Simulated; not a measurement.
# AsH (singlet): inputs that go wrong at distance As1–H2 = 3.384 Å

3 inputs are run for AsH (singlet) as typed; the log has to tell whether the result can be used and what must change.

Computed with an electronic-structure code, Gaussian basis. Level: the settings change from run to run.

22 further runs of the same task are left out: 1 for a known fault of the program, 15 that didn't finish, 6 set aside as unsound or not needed.

## 1. What is computed

The geometry derives from a PBE0/def2-TZVP stationary point (not a proven minimum). One bond is set to the value named and the two fragments are kept rigid. No spin-orbit coupling is included. The filled d shell of As may be among the frozen orbitals whatever the setting's name suggests; the logs give the count.

2 atoms, charge 0, spin multiplicity 1.

Atoms are counted from 1 here; the program's logs count them from 0.

No contacts short enough for the rule that draws bonds.

As a file:

```mol
AsH
  3D, bonds by distance, orders not assigned

  2  0  0  0  0  0  0  0  0  0999 V2000
    0.0000    0.0000    0.0000 As  0  0
    0.0000    0.0000    3.3840 H   0  0
M  END
```

## 2. Try 1

in.yaml

```yaml
crystal:
  periodic: [false, false, false]
  atoms:
    - {symbol: As, position_ang: [0.000000, 0.000000, 0.000000]}
    - {symbol: H, position_ang: [0.000000, 0.000000, 3.384000]}
basis:
  gaussian: {orbitals: aug-cc-pVDZ, fitting: {mean_field: def2-universal-jkfit}}
hamiltonian: {xc: r2scan}
correlation: {method: sc_nevpt2, electrons: outside_noble_gas, active_space: {window: {electrons: 2, orbitals: 2}}}
scf: {lower_state_search: off}
```

On the command line:

```console
> dft run in.yaml --threads 1 --pin off --events-out ev --progress --plain --max-ram 2393MiB
```

The log of the run:

```text
Error: invalid value for `correlation.active_space`: it starts from restricted Hartree–Fock orbitals; set hamiltonian.xc: hf without magnetization.spin_polarized
```

Run time: 0.03 s. Hardware: 1 thread of Arm Neoverse V2, shared host.

Diagnosis: The run was refused. An active space is asked on a functional's orbitals. Fix: start from Hartree-Fock.

## 3. Try 2

in.yaml

```yaml
crystal:
  periodic: [false, false, false]
  atoms:
    - {symbol: As, position_ang: [0.000000, 0.000000, 0.000000]}
    - {symbol: H, position_ang: [0.000000, 0.000000, 3.384000]}
basis:
  gaussian: {orbitals: 6-31G}
correlation: {active_space: {window: {electrons: 2, orbitals: 2}}}
magnetization: {spin_polarized: true, initial_magnetization: 0}
```

Launched as before.

The log of the run:

```text
Error: invalid value for `correlation.active_space`: it starts from restricted Hartree–Fock orbitals; set hamiltonian.xc: hf without magnetization.spin_polarized
```

Run time: 0.03 s. Hardware: 1 thread of Arm Neoverse V2, shared host.

Diagnosis: The run was refused. An active space is asked on unrestricted orbitals. Cure: drop spin_polarized: true.

## 4. Try 3

in.yaml

```yaml
crystal:
  periodic: [false, false, false]
  atoms:
    - {symbol: As, position_ang: [0.000000, 0.000000, 0.000000]}
    - {symbol: H, position_ang: [0.000000, 0.000000, 1.790813]}
basis:
  gaussian: {orbitals: 6-31G}
correlation: {active_space: {ras: {orbitals: [3, 0, 14], electrons: 6, max_holes: 2, max_particles: 2}, fixed_orbitals: true}}
accuracy: high
scf: {lower_state_search: light}
```

The command is unchanged.

The log of the run:

```text
Functional definition: HF
  name "HF"
  cite "Fock, Z. Phys. 61, 126 (1930) doi:10.1007/BF01340294"
  parent pbe
  exchange = exact_x
  correlation = 0
439 factors; integrals over basis functions are off by at most 3.9e-9 eV
mean field evaluation 1: about -60799.0781 eV, gradient 4.8e0 eV
mean field evaluation 2: about -60799.0801 eV, gradient 4.8e0 eV
mean field evaluation 4: about -60799.1935 eV, gradient 6.3e-1 eV
mean field evaluation 8: about -60799.1933 eV, gradient 7.2e-4 eV
mean field evaluation 16: about -60799.1959 eV, gradient 3.3e-1 eV
mean field -60799.19329431 eV, -2234.3291423925 hartree, gradient 1.0e-8 eV, S^2 0.000000; 2 other end points of the search recorded, 0 dependent functions left out
reference -60799.19329431 eV, -2234.3291423925 hartree; 17, 17 occupied and 14, 14 virtual orbitals, 439 factors
state -60800.85887490 eV, -2234.3903513503 hartree
Total energy: -60800.85887490 eV, -2234.3903513503 hartree
```

It took 0.39 s on 1 thread of Arm Neoverse V2, shared host.

Diagnosis: The run converged, which proves nothing about the input. The coordinates are scaled by the bohr-ångström factor. The shortest distance is 1.79 Å, against 3.38 Å in the geometry of step 1. Its energy belongs to another geometry. To mend it, restore the coordinates in ångström.

## 5. How the runs ended

```
try                    level      ended                                                   cause    time
  1  NEVPT2(2,2)/aug-cc-pVDZ    refused     an active space is asked on a functional's orbitals  0.03 s
  2        CASSCF(2,2)/6-31G    refused       an active space is asked on unrestricted orbitals  0.03 s
  3               CISD/6-31G  converged  the coordinates are scaled by the bohr-ångström factor  0.39 s
```

2 refused, 1 converged. The input that converges on a wrong geometry or spin is the dangerous one: no error points at it, so geometry and ⟨S²⟩ have to be checked.
